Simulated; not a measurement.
Debugging the levels without and with spin-orbit coupling of W, space group Fm-3m (Python API).

The script, `run_soc.py`:
```python
from dataclasses import dataclass

import dft as az
from ase import Atoms


@dataclass
class Settings:
    functional: str = "LDA"
    filling: str = "Fermi-Dirac"
    width_ev: float = 0.15


settings = Settings()


def main() -> None:
    atoms = Atoms(
        ["W"],
        scaled_positions=[
            (0.0, 0.0, 0.0),
        ],
        cell=[
            (0.0, 2.03, 2.03),
            (2.03, 0.0, 2.03),
            (2.03, 2.03, 0.0),
        ],
        pbc=True,
    )
    material = az.Crystal.from_ase(atoms)

    base = (
        material.calculation()
        .functional(settings.functional)
        .basis(-17 * az.Ha)
        .kpoints(12)
        .occupations(settings.filling, width=settings.width_ev)
        .band_table()
    )
    for label, variant in (("scalar-relativistic", base), ("spin-orbit", base.spin(soc=True))):
        data = variant.run(threads=1, backend="cpu").report
        zero = data["band_edges_ev"][0] if data.get("band_edges_ev") else data["fermi_energy_ev"]
        near = [round(e - zero, 3) for e in data["eigenvalues_ev"][0] if abs(e - zero) < 3]
        print(label)
        print("  band edges (eV):", [round(e, 3) for e in data.get("band_edges_ev") or []] or "none reported")
        print("  levels at k =", data["kpoints_frac"][0], "within 3 eV of the zero:", near)


if __name__ == "__main__":
    main()
```

`python run_soc.py` gives:
```text
Traceback (most recent call last):
  File "run_soc.py", line 50, in <module>
    main()
    ~~~~^^
  File "run_soc.py", line 41, in main
    data = variant.run(threads=1, backend="cpu").report
           ~~~~~~~~~~~^^^^^^^^^^^^^^^^^^^^^^^^^^
  ...
dft.RefusalError: invalid value for `basis.ecutwfc`: must be finite and > 0; got -462.593566181796 eV
```
(Library frames cut from the traceback.)

Find the fault and give the corrected script.

The fault: the cutoff is negative. The change:

```diff
--- before
+++ after
@@ -34,3 +34,3 @@
         .functional(settings.functional)
-        .basis(-17 * az.Ha)
+        .basis(17 * az.Ha)
         .kpoints(12)
```

With that change:

```console
$ python run_soc.py
scalar-relativistic
  band edges (eV): none reported
  levels at k = [0.0, 0.0, 0.0] within 3 eV of the zero: [-0.593, -0.593, -0.593, 2.412, 2.412]
spin-orbit
  band edges (eV): none reported
  levels at k = [0.0, 0.0, 0.0] within 3 eV of the zero: [-0.8, -0.8, -0.8, -0.8, -0.294, -0.294, 2.474, 2.474, 2.474, 2.474]
```

Reading the output:
- This isn't the structure that W takes at ambient conditions.
- Gaps and levels are Kohn-Sham values on a finite set of k-points.
- With spin-orbit coupling each level holds one electron and, with inversion or at time-reversal points, comes in pairs; a window in energy can cut a split set.
- The whole script took 5 s on 1 thread of Arm Neoverse V1 (shared host), peak memory 0.44 GiB.
